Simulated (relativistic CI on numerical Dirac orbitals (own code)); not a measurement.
# No XLVII (No⁴⁶⁺): levels and lines

The task is the spectrum of No⁴⁶⁺: levels, purity of their labels, lifetimes and lines; runs with one setting changed show what the result hangs on.

The numbers are computed with relativistic CI on numerical Dirac orbitals (own code) version 2 (Dirac-Coulomb-Breit CI, KLI orbitals optimised for each configuration, model QED (radiative potential, 1s self-energy scaled to tabulated hydrogen-like ionisation energies)), except any that are marked as measured or tabulated.

**1. The system**

```
ion                       : No⁴⁶⁺ (No XLVII)
nuclear charge            : 102
electrons                 : 56
isotope                   : A = 259
first configuration typed : [Kr] 4d10 4f10
```

Outer shells as boxes (Hund's rule):

first configuration typed
```
[Kr] core
4d [↑↓][↑↓][↑↓][↑↓][↑↓]
4f [↑↓][↑↓][↑↓][↑ ][↑ ][↑ ][↑ ]
```

**2. CI with the chosen configurations**

Settings, as recorded:

```ini
atom No  Z=102  charge=46  electrons=56
nucleus A=259  rms_radius_fm=5.8989
hamiltonian dirac-coulomb  breit=on  qed=on  c_scale=1
orbitals kli  potential=per-configuration
slater_scale 1
correlation none
mixing on
configurations
  [Kr] 4d10 4f10
  [Kr] 4d9 4f11
  [Kr] 4d10 4f9 5s
  [Kr] 4d8 4f12
  [Ar] 3d10 4s2 4p5 4d10 4f11
  [Kr] 4d10 4f8 5s2
  [Kr] 4d10 4f9 5p
  [Kr] 4d10 4f8 5s 5p
  [Kr] 4d9 4f10 5s
  [Ar] 3d10 4s2 4p4 4d10 4f12
  [Ar] 3d10 4s 4p6 4d10 4f11
  [Ar] 3d10 4s2 4p5 4d9 4f12
  [Ar] 3d10 4p6 4d10 4f12
  [Ar] 3d10 4s 4p6 4d9 4f12
  [Ar] 3d10 4p6 4d10 4f11 5s
  [Ar] 3d10 4p6 4d10 4f11 5p
  [Ar] 3d10 4p6 4d10 4f10 5s2
end
```

From the run's result record (rounded, not every field):

```text
status: converged
levels [i, E_cm, J2, conf, term, w_term, jj, w_jj, g, tau_s, breit_cm, qed_cm]:
  - [0, 0, 16, "4s2 4p6 4d10 4f10", "5I", 0.5329, "4f7/2^4", 0.9588, 1.172, "-", 0, 0]
  - [1, 55977.079, 10, "4s2 4p6 4d10 4f10", "3G", 0.474, "4f7/2^4", 0.9701, 1.167, "-", 4547, -9.375]
  - [2, 64245.288, 4, "4s2 4p6 4d10 4f10", "3D", 0.2919, "4f7/2^4", 0.9889, 1.174, "-", 6878, -22.1]
  - [3, 93804.197, 12, "4s2 4p6 4d10 4f10", "3H", 0.4777, "4f7/2^4", 0.8986, 1.162, 0.03303, 3789, 42.26]
  - [4, 108071.54, 8, "4s2 4p6 4d10 4f10", "3F", 0.5001, "4f7/2^4", 0.9255, 1.186, 13.39, 6057, 23.6]
  - [5, 115680.84, 8, "4s2 4p6 4d10 4f10", "3F", 0.3699, "4f7/2^4", 0.9376, 1.121, 0.03986, 6091, 11.48]
  - [6, 159056.44, 4, "4s2 4p6 4d10 4f10", "1D", 0.2834, "4f7/2^4", 0.8655, 1.166, 0.003409, 7513, 62.2]
  - [7, 170912.61, 14, "4s2 4p6 4d10 4f10", "5I", 0.7529, "4f5/2^5 4f7/2^5", 0.9692, 1.13, 5.734e-06, -3656, 615.6]
  - [8, 203584.97, 16, "4s2 4p6 4d10 4f10", "5I", 0.3669, "4f5/2^5 4f7/2^5", 0.932, 1.093, 8.652e-06, -5784, 588.4]
  - [9, 223360.58, 10, "4s2 4p6 4d10 4f10", "5F", 0.369, "4f5/2^5 4f7/2^5", 0.9547, 1.133, 9.497e-06, -726, 624.3]
  - [10, 226507.14, 8, "4s2 4p6 4d10 4f10", "3G", 0.3747, "4f5/2^5 4f7/2^5", 0.9791, 1.06, 6.737e-06, 96.57, 604.5]
  - [11, 231580.84, 12, "4s2 4p6 4d10 4f10", "5G", 0.4257, "4f5/2^5 4f7/2^5", 0.9183, 1.197, 1.844e-05, -2313, 623.4]
  - [12, 237179.07, 6, "4s2 4p6 4d10 4f10", "5F", 0.425, "4f5/2^5 4f7/2^5", 0.9813, 1.22, 1.161e-05, 852.3, 607]
  - [13, 237697.72, 2, "4s2 4p6 4d10 4f10", "3D", 0.5295, "4f5/2^5 4f7/2^5", 0.9916, 0.5684, 8.382e-06, 1693, 598.9]
  - [14, 240229.74, 4, "4s2 4p6 4d10 4f10", "5S", 0.3595, "4f5/2^5 4f7/2^5", 0.9632, 1.325, 1.007e-05, 1647, 593.4]
  - [15, 240848.7, 18, "4s2 4p6 4d10 4f10", "3L", 0.7965, "4f5/2^5 4f7/2^5", 0.9979, 1.083, 6.536e-05, -8684, 597.7]
  - [16, 242215.83, 0, "4s2 4p6 4d10 4f10", "3P", 0.5461, "4f7/2^4", 0.8185, "-", 0.3036, 9152, 113.6]
  - [17, 256151.84, 10, "4s2 4p6 4d10 4f10", "5G", 0.4849, "4f5/2^5 4f7/2^5", 0.9255, 1.232, 9.264e-06, -391.4, 639.7]
  - [18, 260369.43, 14, "4s2 4p6 4d10 4f10", "3I", 0.4841, "4f5/2^5 4f7/2^5", 0.96, 1.056, 4.263e-05, -5227, 620.3]
  - [19, 269211.73, 20, "4s2 4p6 4d10 4f10", "3M", 0.836, "4f5/2^5 4f7/2^5", 0.9783, 1.076, 0.01051, -1.142e+04, 610.2]
  - [20, 270294.49, 6, "4s2 4p6 4d10 4f10", "3F", 0.4399, "4f5/2^5 4f7/2^5", 0.9685, 1.034, 8.179e-06, 1054, 615.8]
  - [21, 270448.35, 8, "4s2 4p6 4d10 4f10", "5D", 0.3159, "4f5/2^5 4f7/2^5", 0.9263, 1.129, 1.381e-05, -134.8, 617.4]
  - [22, 286664.41, 12, "4s2 4p6 4d10 4f10", "1I", 0.3144, "4f5/2^5 4f7/2^5", 0.9556, 1.017, 5.16e-05, -3715, 620.7]
  - [23, 292297.2, 10, "4s2 4p6 4d10 4f10", "3G", 0.2691, "4f5/2^5 4f7/2^5", 0.946, 1.019, 2.019e-05, -1649, 607.5]
  - [24, 299006.64, 6, "4s2 4p6 4d10 4f10", "5D", 0.4085, "4f5/2^5 4f7/2^5", 0.952, 1.268, 9.942e-06, 2055, 623.6]
  - "... 375 more rows left out ..."
lines, the strongest and those to the lowest levels [upper, lower, type, S_au, A_per_s, branching]:
  - [7, 0, "M1", 19.11, 1.715e+05, 0.9836]
  - [8, 0, "M1", 8.62, 1.154e+05, 0.9985]
  - [9, 1, "M1", 5.656, 6.505e+04, 0.6177]
  - [10, 1, "M1", 9.232, 1.372e+05, 0.9244]
  - [11, 1, "M1", 2.846, 3.197e+04, 0.5895]
  - [12, 2, "M1", 2.938, 5.855e+04, 0.6798]
  - [13, 2, "M1", 2.493, 1.17e+05, 0.9805]
  - [14, 2, "M1", 3.216, 9.455e+04, 0.952]
  - [15, 0, "M1", 0.7548, 1.497e+04, 0.9785]
  - [17, 1, "M1", 0.1891, 3719, 0.03445]
  - [18, 0, "M1", 0.4344, 1.379e+04, 0.5877]
  - [20, 2, "M1", 0.2226, 7505, 0.06138]
  - [21, 1, "M1", 0.05976, 1767, 0.0244]
  - [22, 1, "M1", 0.217, 5527, 0.2852]
  - [23, 1, "M1", 0.9608, 3.109e+04, 0.6279]
  - [25, 1, "M1", 0.1554, 7089, 0.1826]
  - [31, 2, "M1", 0.0459, 5221, 0.08432]
  - [32, 1, "M1", 0.03492, 2533, 0.03638]
  - [33, 2, "M1", 0.02105, 1830, 0.08112]
  - [34, 1, "M1", 0.0774, 5322, 0.08365]
  - [256, 0, "E1", 0.5275, 2.674e+12, 0.9931]
  - [268, 2, "E1", 0.1773, 2.087e+12, 0.8918]
  - [303, 4, "E1", 0.1644, 1.52e+12, 0.8128]
  - [351, 8, "E1", 0.2007, 9.457e+11, 0.6986]
  - [352, 3, "E1", 0.4506, 3.054e+12, 0.9299]
  - [356, 1, "E1", 0.169, 1.4e+12, 0.6698]
  - [376, 15, "E1", 0.1752, 7.291e+11, 0.6762]
  - [386, 0, "E1", 0.9216, 6.019e+12, 0.9221]
n_levels_all: 9932
total_energy [Ha]: -35376.601948
configurations [conf, odd, states, E_av_cm, breit_Ha, qed_Ha, corr_Ha]:
  - ["4s2 4p6 4d10 4f10", 0, 1001, 444183, 54.31, 39.53, "-"]
  - ["4s2 4p6 4d9 4f11", 1, 3640, 4.07099e+06, 54.24, 39.53, "-"]
  - ["4s2 4p6 4d10 4f9 5s", 1, 4004, 3.57426e+06, 54.36, 39.6, "-"]
  - ["4s2 4p6 4d8 4f12", 0, 4095, 7.72746e+06, 54.17, 39.53, "-"]
  - ["4s2 4p5 4d10 4f11", 0, 2184, 8.25056e+06, 54.12, 39.5, "-"]
  - ["4s2 4p6 4d10 4f8 5s2", 0, 3003, 6.83521e+06, 54.42, 39.67, "-"]
  - ["4s2 4p6 4d10 4f9 5p", 0, 12012, 5.21499e+06, 54.37, 39.55, "-"]
  - ["4s2 4p6 4d10 4f8 5s 5p", 1, 36036, 8.44177e+06, 54.42, 39.62, "-"]
  - ["4s2 4p6 4d9 4f10 5s", 0, 20020, 7.17052e+06, 54.29, 39.6, "-"]
  - ["4s2 4p4 4d10 4f12", 0, 1365, 1.60659e+07, 53.93, 39.46, "-"]
  - ["4s 4p6 4d10 4f11", 1, 728, 1.23311e+07, 54.13, 39.36, "-"]
  - ["4s2 4p5 4d9 4f12", 1, 5460, 1.18778e+07, 54.05, 39.5, "-"]
  - ["4p6 4d10 4f12", 0, 91, 2.42517e+07, 53.96, 39.19, "-"]
  - ["4s 4p6 4d9 4f12", 0, 1820, 1.59605e+07, 54.06, 39.36, "-"]
  - "... 3 more rows left out ..."
radial 4s2 4p6 4d10 4f10 [Ha, bohr]: {"<r^-3>(4f)": 132.39, "<r^1>(4f)": 0.27191, "<r^2>(4f)": 0.084318, "<r^4>(4f)": 0.011406, "<r^6>(4f)": 0.0022705, "F2(4f,4f)": 1.7709, "F4(4f,4f)": 1.1582, "F6(4f,4f)": 0.84821, "zeta(4f)": 0.24421}
radial 4s2 4p6 4d9 4f11 [Ha, bohr]: {"<r^-3>(4d)": 593.44, "<r^1>(4d)": 0.29026, "<r^2>(4d)": 0.09657, "<r^4>(4d)": 0.013827, "zeta(4d)": 1.195, "<r^-3>(4f)": 132.08, "<r^1>(4f)": 0.27221, "<r^2>(4f)": 0.084513, "<r^4>(4f)": 0.011461, "<r^6>(4f)": 0.0022876, "F2(4f,4f)": 1.7685, "F4(4f,4f)": 1.1565, "F6(4f,4f)": 0.84696, "F2(4d,4f)": 1.5764, "F4(4d,4f)": 1.0231, "G1(4d,4f)": 1.6147, "G3(4d,4f)": 1.1118, "G5(4d,4f)": 0.81627, "zeta(4f)": 0.24274}
ionisation_energy [eV]: 2397.04
```

It took 12 s on 1 thread, shared host.

The same levels in spectroscopic notation (° marks odd parity):

| level | energy (cm⁻¹) | LS purity (%) | jj purity (%) | radiative lifetime (s) |
| --- | --- | --- | --- | --- |
| 4f10 [4f7/2^4] J=8 | 0.0 | 53 | 96 | - |
| 4f10 [4f7/2^4] J=5 | 55977 | 47 | 97 | - |
| 4f10 [4f7/2^4] J=2 | 64245 | 29 | 99 | - |
| 4f10 [4f7/2^4] J=6 | 93804 | 48 | 90 | 0.033 |
| 4f10 [4f7/2^4] J=4 | 108072 | 50 | 93 | 13 |
| 4f10 [4f7/2^4] J=4 (ii) | 115681 | 37 | 94 | 0.04 |
| 4f10 [4f7/2^4] J=2 (ii) | 159056 | 28 | 87 | 0.0034 |
| 4f10 [4f5/2^5 4f7/2^5] J=7 | 170913 | 75 | 97 | 5.7e-06 |
| 4f10 [4f5/2^5 4f7/2^5] J=8 | 203585 | 37 | 93 | 8.7e-06 |
| 4f10 [4f5/2^5 4f7/2^5] J=5 | 223361 | 37 | 95 | 9.5e-06 |
| 4f10 [4f5/2^5 4f7/2^5] J=4 | 226507 | 37 | 98 | 6.7e-06 |
| 4f10 [4f5/2^5 4f7/2^5] J=6 | 231581 | 43 | 92 | 1.8e-05 |
| 4f10 [4f5/2^5 4f7/2^5] J=3 | 237179 | 43 | 98 | 1.2e-05 |
| 4f10 [4f5/2^5 4f7/2^5] J=1 | 237698 | 53 | 99 | 8.4e-06 |

Where the configurations lie:

| configuration | levels among the lowest 60 | parity | lowest (cm⁻¹) | highest (cm⁻¹) |
| --- | --- | --- | --- | --- |
| 4f10 | 60 | even | 0.0 | 475474 |

Strongest E1 lines among the lowest 400 of 9932 levels, by gA:

| upper | lower | wavelength (nm) | A (1/s) |
| --- | --- | --- | --- |
| 4d9 4f11 [4d5/2^5 4f7/2^5] J=7° (iii) | 4f10 [4f7/2^4] J=8 | 2.745 | 6.02e+12 |
| 4d9 4f11 [4d5/2^5 4f7/2^5] J=8° (ii) | 4f10 [4f7/2^4] J=8 | 2.865 | 2.67e+12 |
| 4d9 4f11 [4d5/2^5 4f7/2^5] J=6° (iv) | 4f10 [4f7/2^4] J=6 | 2.844 | 3.05e+12 |
| 4d9 4f11 [4d5/2^5 4f5/2^5 4f7/2^6] J=8° (iv) | 4f10 [4f5/2^5 4f7/2^5] J=8 | 2.935 | 9.46e+11 |
| 4d9 4f11 3G°5 + 5G° (v) | 4f10 [4f7/2^4] J=5 | 2.812 | 1.4e+12 |
| 4d9 4f11 [4d5/2^5 4f7/2^5] J=3° (ii) | 4f10 [4f7/2^4] J=2 | 2.908 | 2.09e+12 |
| 4d9 4f11 [4d5/2^5 4f5/2^5 4f7/2^6] J=9° (ii) | 4f10 [4f5/2^5 4f7/2^5] J=9 | 2.948 | 7.29e+11 |
| 4d9 4f11 [4d5/2^5 4f7/2^5] J=4° (iii) | 4f10 [4f7/2^4] J=4 | 2.898 | 1.52e+12 |
| 4d9 4f11 [4d5/2^5 4f5/2^5 4f7/2^6] J=7° (iv) | 4f10 [4f5/2^5 4f7/2^5] J=7 | 2.899 | 8.14e+11 |
| 4f9 5s [4f5/2^4 4f7/2^5 5s] J=8° (iv) | 4f10 [4f7/2^4] J=8 | 2.866 | 6.35e+11 |

**3. Without configuration mixing**

The settings differ from step 2 so:

```diff
@@ -6,3 +6,3 @@
 correlation none
-mixing on
+mixing off
 configurations
```

Main fields:

```text
status: converged
levels [i, E_cm, J2, conf, term, w_term, w_jj]:
  - [0, 0, 16, "4s2 4p6 4d10 4f10", "5I", 0.5346, 0.9589]
  - [1, 60352.643, 10, "4s2 4p6 4d10 4f10", "3G", 0.4711, 0.9711]
  - [2, 70115.373, 4, "4s2 4p6 4d10 4f10", "3D", 0.2887, 0.99]
  - [3, 98677.638, 12, "4s2 4p6 4d10 4f10", "3H", 0.4734, 0.8949]
  - [4, 114930.16, 8, "4s2 4p6 4d10 4f10", "3F", 0.491, 0.9238]
  - [5, 122514.02, 8, "4s2 4p6 4d10 4f10", "3F", 0.3722, 0.9367]
  - [6, 167797.24, 4, "4s2 4p6 4d10 4f10", "1D", 0.2794, 0.8559]
  - [7, 170753.79, 14, "4s2 4p6 4d10 4f10", "5I", 0.7547, 0.9692]
  - [8, 203150.42, 16, "4s2 4p6 4d10 4f10", "5I", 0.3653, 0.9329]
  - [9, 226094.99, 10, "4s2 4p6 4d10 4f10", "5F", 0.3705, 0.9537]
  - [10, 230381.75, 8, "4s2 4p6 4d10 4f10", "3G", 0.3686, 0.9786]
  - [11, 233734.94, 12, "4s2 4p6 4d10 4f10", "5G", 0.4282, 0.9139]
  - [12, 239422.76, 18, "4s2 4p6 4d10 4f10", "3L", 0.7949, 0.9984]
  - [13, 241686.78, 6, "4s2 4p6 4d10 4f10", "5F", 0.4326, 0.9812]
  - [14, 243166.71, 2, "4s2 4p6 4d10 4f10", "3D", 0.5268, 0.9919]
  - [15, 244345.16, 4, "4s2 4p6 4d10 4f10", "5S", 0.3589, 0.9603]
  - "... 384 more rows left out ..."
n_levels_all: 9932
total_energy [Ha]: -35376.584159
configurations [conf, odd, states, E_av_cm, breit_Ha, qed_Ha, corr_Ha]:
  - ["4s2 4p6 4d10 4f10", 0, 1001, 440279, 54.31, 39.53, "-"]
  - ["4s2 4p6 4d9 4f11", 1, 3640, 4.06708e+06, 54.24, 39.53, "-"]
  - ["4s2 4p6 4d10 4f9 5s", 1, 4004, 3.57035e+06, 54.36, 39.6, "-"]
  - ["4s2 4p6 4d8 4f12", 0, 4095, 7.72356e+06, 54.17, 39.53, "-"]
  - ["4s2 4p5 4d10 4f11", 0, 2184, 8.24666e+06, 54.12, 39.5, "-"]
  - ["4s2 4p6 4d10 4f8 5s2", 0, 3003, 6.83131e+06, 54.42, 39.67, "-"]
  - ["4s2 4p6 4d10 4f9 5p", 0, 12012, 5.21108e+06, 54.37, 39.55, "-"]
  - ["4s2 4p6 4d10 4f8 5s 5p", 1, 36036, 8.43787e+06, 54.42, 39.62, "-"]
  - ["4s2 4p6 4d9 4f10 5s", 0, 20020, 7.16662e+06, 54.29, 39.6, "-"]
  - ["4s2 4p4 4d10 4f12", 0, 1365, 1.6062e+07, 53.93, 39.46, "-"]
  - ["4s 4p6 4d10 4f11", 1, 728, 1.23272e+07, 54.13, 39.36, "-"]
  - ["4s2 4p5 4d9 4f12", 1, 5460, 1.18739e+07, 54.05, 39.5, "-"]
  - ["4p6 4d10 4f12", 0, 91, 2.42478e+07, 53.96, 39.19, "-"]
  - ["4s 4p6 4d9 4f12", 0, 1820, 1.59566e+07, 54.06, 39.36, "-"]
  - "... 3 more rows left out ..."
```

Wall time 12 s (1 thread, shared host).

Shifts of the excitation energies against the main run, counted from its lowest level (cm⁻¹):

| level | main run | shift |
| --- | --- | --- |
| 4f10 [4f7/2^4] J=5 | 55977 | +4375.6 |
| 4f10 [4f7/2^4] J=2 | 64245 | +5870.1 |
| 4f10 [4f7/2^4] J=6 | 93804 | +4873.4 |
| 4f10 [4f7/2^4] J=4 | 108072 | +6858.6 |
| 4f10 [4f7/2^4] J=4 (ii) | 115681 | +6833.2 |
| 4f10 [4f7/2^4] J=2 (ii) | 159056 | +8740.8 |
| 4f10 [4f5/2^5 4f7/2^5] J=7 | 170913 | -158.8 |
| 4f10 [4f5/2^5 4f7/2^5] J=8 | 203585 | -434.6 |
| 4f10 [4f5/2^5 4f7/2^5] J=5 | 223361 | +2734.4 |
| 4f10 [4f5/2^5 4f7/2^5] J=4 | 226507 | +3874.6 |
| 4f10 [4f5/2^5 4f7/2^5] J=6 | 231581 | +2154.1 |
| 4f10 [4f5/2^5 4f7/2^5] J=3 | 237179 | +4507.7 |

**4. Non-relativistic limit (c × 1000)**

The settings differ from step 3 so:

```diff
@@ -2,3 +2,3 @@
 nucleus A=259  rms_radius_fm=5.8989
-hamiltonian dirac-coulomb  breit=on  qed=on  c_scale=1
+hamiltonian dirac-coulomb  breit=off  qed=off  c_scale=1000
 orbitals kli  potential=per-configuration
@@ -6,3 +6,3 @@
 correlation none
-mixing off
+mixing on
 configurations
```

Main fields:

```text
status: converged
levels [i, E_cm, J2, conf, term, w_term, w_jj]:
  - [0, 0, 16, "4s2 4p6 4d10 4f10", "5I", 0.9994, 0.4604]
  - [1, 0.11582844, 14, "4s2 4p6 4d10 4f10", "5I", 0.9994, 0.6119]
  - [2, 0.21717792, 12, "4s2 4p6 4d10 4f10", "5I", 0.9994, 0.7222]
  - [3, 0.30404845, 10, "4s2 4p6 4d10 4f10", "5I", 0.9994, 0.5126]
  - [4, 0.37644322, 8, "4s2 4p6 4d10 4f10", "5I", 0.9994, 0.3845]
  - [5, 51387.532, 10, "4s2 4p6 4d10 4f10", "5F", 0.9989, 0.5148]
  - [6, 51387.604, 8, "4s2 4p6 4d10 4f10", "5F", 0.9989, 0.5027]
  - [7, 51387.662, 6, "4s2 4p6 4d10 4f10", "5F", 0.9989, 0.3695]
  - [8, 51387.706, 4, "4s2 4p6 4d10 4f10", "5F", 0.9989, 0.6709]
  - [9, 51387.734, 2, "4s2 4p6 4d10 4f10", "5F", 0.9989, 0.4893]
  - [10, 51883.882, 4, "4s2 4p6 4d10 4f10", "5S", 0.999, 0.4535]
  - [11, 67534.849, 16, "4s2 4p6 4d10 4f10", "3K", 0.9993, 0.451]
  - [12, 67534.964, 14, "4s2 4p6 4d10 4f10", "3K", 0.9993, 0.4461]
  - [13, 67535.065, 12, "4s2 4p6 4d10 4f10", "3K", 0.9993, 0.5071]
  - [14, 82528.384, 12, "4s2 4p6 4d10 4f10", "5G", 0.9989, 0.5064]
  - [15, 82528.47, 10, "4s2 4p6 4d10 4f10", "5G", 0.9989, 0.4633]
  - "... 384 more rows left out ..."
n_levels_all: 9932
total_energy [Ha]: -31541.996868
configurations [conf, odd, states, E_av_cm, breit_Ha, qed_Ha, corr_Ha]:
  - ["4s2 4p6 4d10 4f10", 0, 1001, 163834, 0, 0, "-"]
  - ["4s2 4p6 4d9 4f11", 1, 3640, 3.3837e+06, 0, 0, "-"]
  - ["4s2 4p6 4d10 4f9 5s", 1, 4004, 5.39043e+06, 0, 0, "-"]
  - ["4s2 4p6 4d8 4f12", 0, 4095, 6.63345e+06, 0, 0, "-"]
  - ["4s2 4p5 4d10 4f11", 0, 2184, 5.78447e+06, 0, 0, "-"]
  - ["4s2 4p6 4d10 4f8 5s2", 0, 3003, 1.07864e+07, 0, 0, "-"]
  - ["4s2 4p6 4d10 4f9 5p", 0, 12012, 5.98329e+06, 0, 0, "-"]
  - ["4s2 4p6 4d10 4f8 5s 5p", 1, 36036, 1.13383e+07, 0, 0, "-"]
  - ["4s2 4p6 4d9 4f10 5s", 0, 20020, 8.57397e+06, 0, 0, "-"]
  - ["4s2 4p4 4d10 4f12", 0, 1365, 1.14181e+07, 0, 0, "-"]
  - ["4s 4p6 4d10 4f11", 1, 728, 7.08423e+06, 0, 0, "-"]
  - ["4s2 4p5 4d9 4f12", 1, 5460, 9.00858e+06, 0, 0, "-"]
  - ["4p6 4d10 4f12", 0, 91, 1.40418e+07, 0, 0, "-"]
  - ["4s 4p6 4d9 4f12", 0, 1820, 1.0314e+07, 0, 0, "-"]
  - "... 3 more rows left out ..."
```

Wall time 10 s (1 thread, shared host).

Shifts of the excitation energies against the main run, counted from its lowest level (cm⁻¹): (levels that can't be paired are left out)

| level | main run | shift |
| --- | --- | --- |
| 4f10 [4f5/2^5 4f7/2^5] J=7 | 170913 | -170912.5 |
| 4f10 [4f5/2^5 4f7/2^5] J=5 | 223361 | -171973.0 |
| 4f10 [4f5/2^5 4f7/2^5] J=3 | 237179 | -185791.4 |

**5. What each setting moved**

| run | time | mean size of shift, levels followed (cm⁻¹) | lowest level | ionisation energy (eV) |
| --- | --- | --- | --- | --- |
| main run | 12 s | 0 | 4f10 [4f7/2^4] J=8 | 2397.0 |
| without configuration mixing | 12 s | 4285 | 4f10 [4f7/2^4] J=8 | - |
| non-relativistic limit (c × 1000) | 10 s | 176226 | 4f10 5I8 | - |

The tabulated theoretical ionisation energy (NIST) is 2290 eV.

**6. What came out**

```
                                                                         quantity                                                 value
                                                                     lowest level                                    4f10 [4f7/2^4] J=8
                                                                 first excitation                        4f10 [4f7/2^4] J=5, 55977 cm⁻¹
                                                 lowest level of the other parity                   4f9 5s [4f7/2^3 5s] J=8°, 376.71 eV
                                                              levels in the model                                                  9932
fastest E1 line (by rate) to the lowest level among the lowest 400 of 9932 levels  2.745 nm, from 4d9 4f11 [4d5/2^5 4f7/2^5] J=7° (iii)
                                                                ionisation energy                                             2397.0 eV
                                  ionisation energy, tabulated theoretical (NIST)                                               2290 eV
```

The lowest level is 4f10 [4f7/2^4] J=8, 53 % pure in LS and 96 % in jj coupling; over the low levels the means are 44 and 95 %, so jj coupling describes them better. The ionisation energy agrees with the tabulated theoretical value within its uncertainty of 110 eV. Of the changes tried, the run «non-relativistic limit (c × 1000)» moves the low levels most, by 176226 cm⁻¹ on average. Lifetimes count radiative decay inside the model alone.
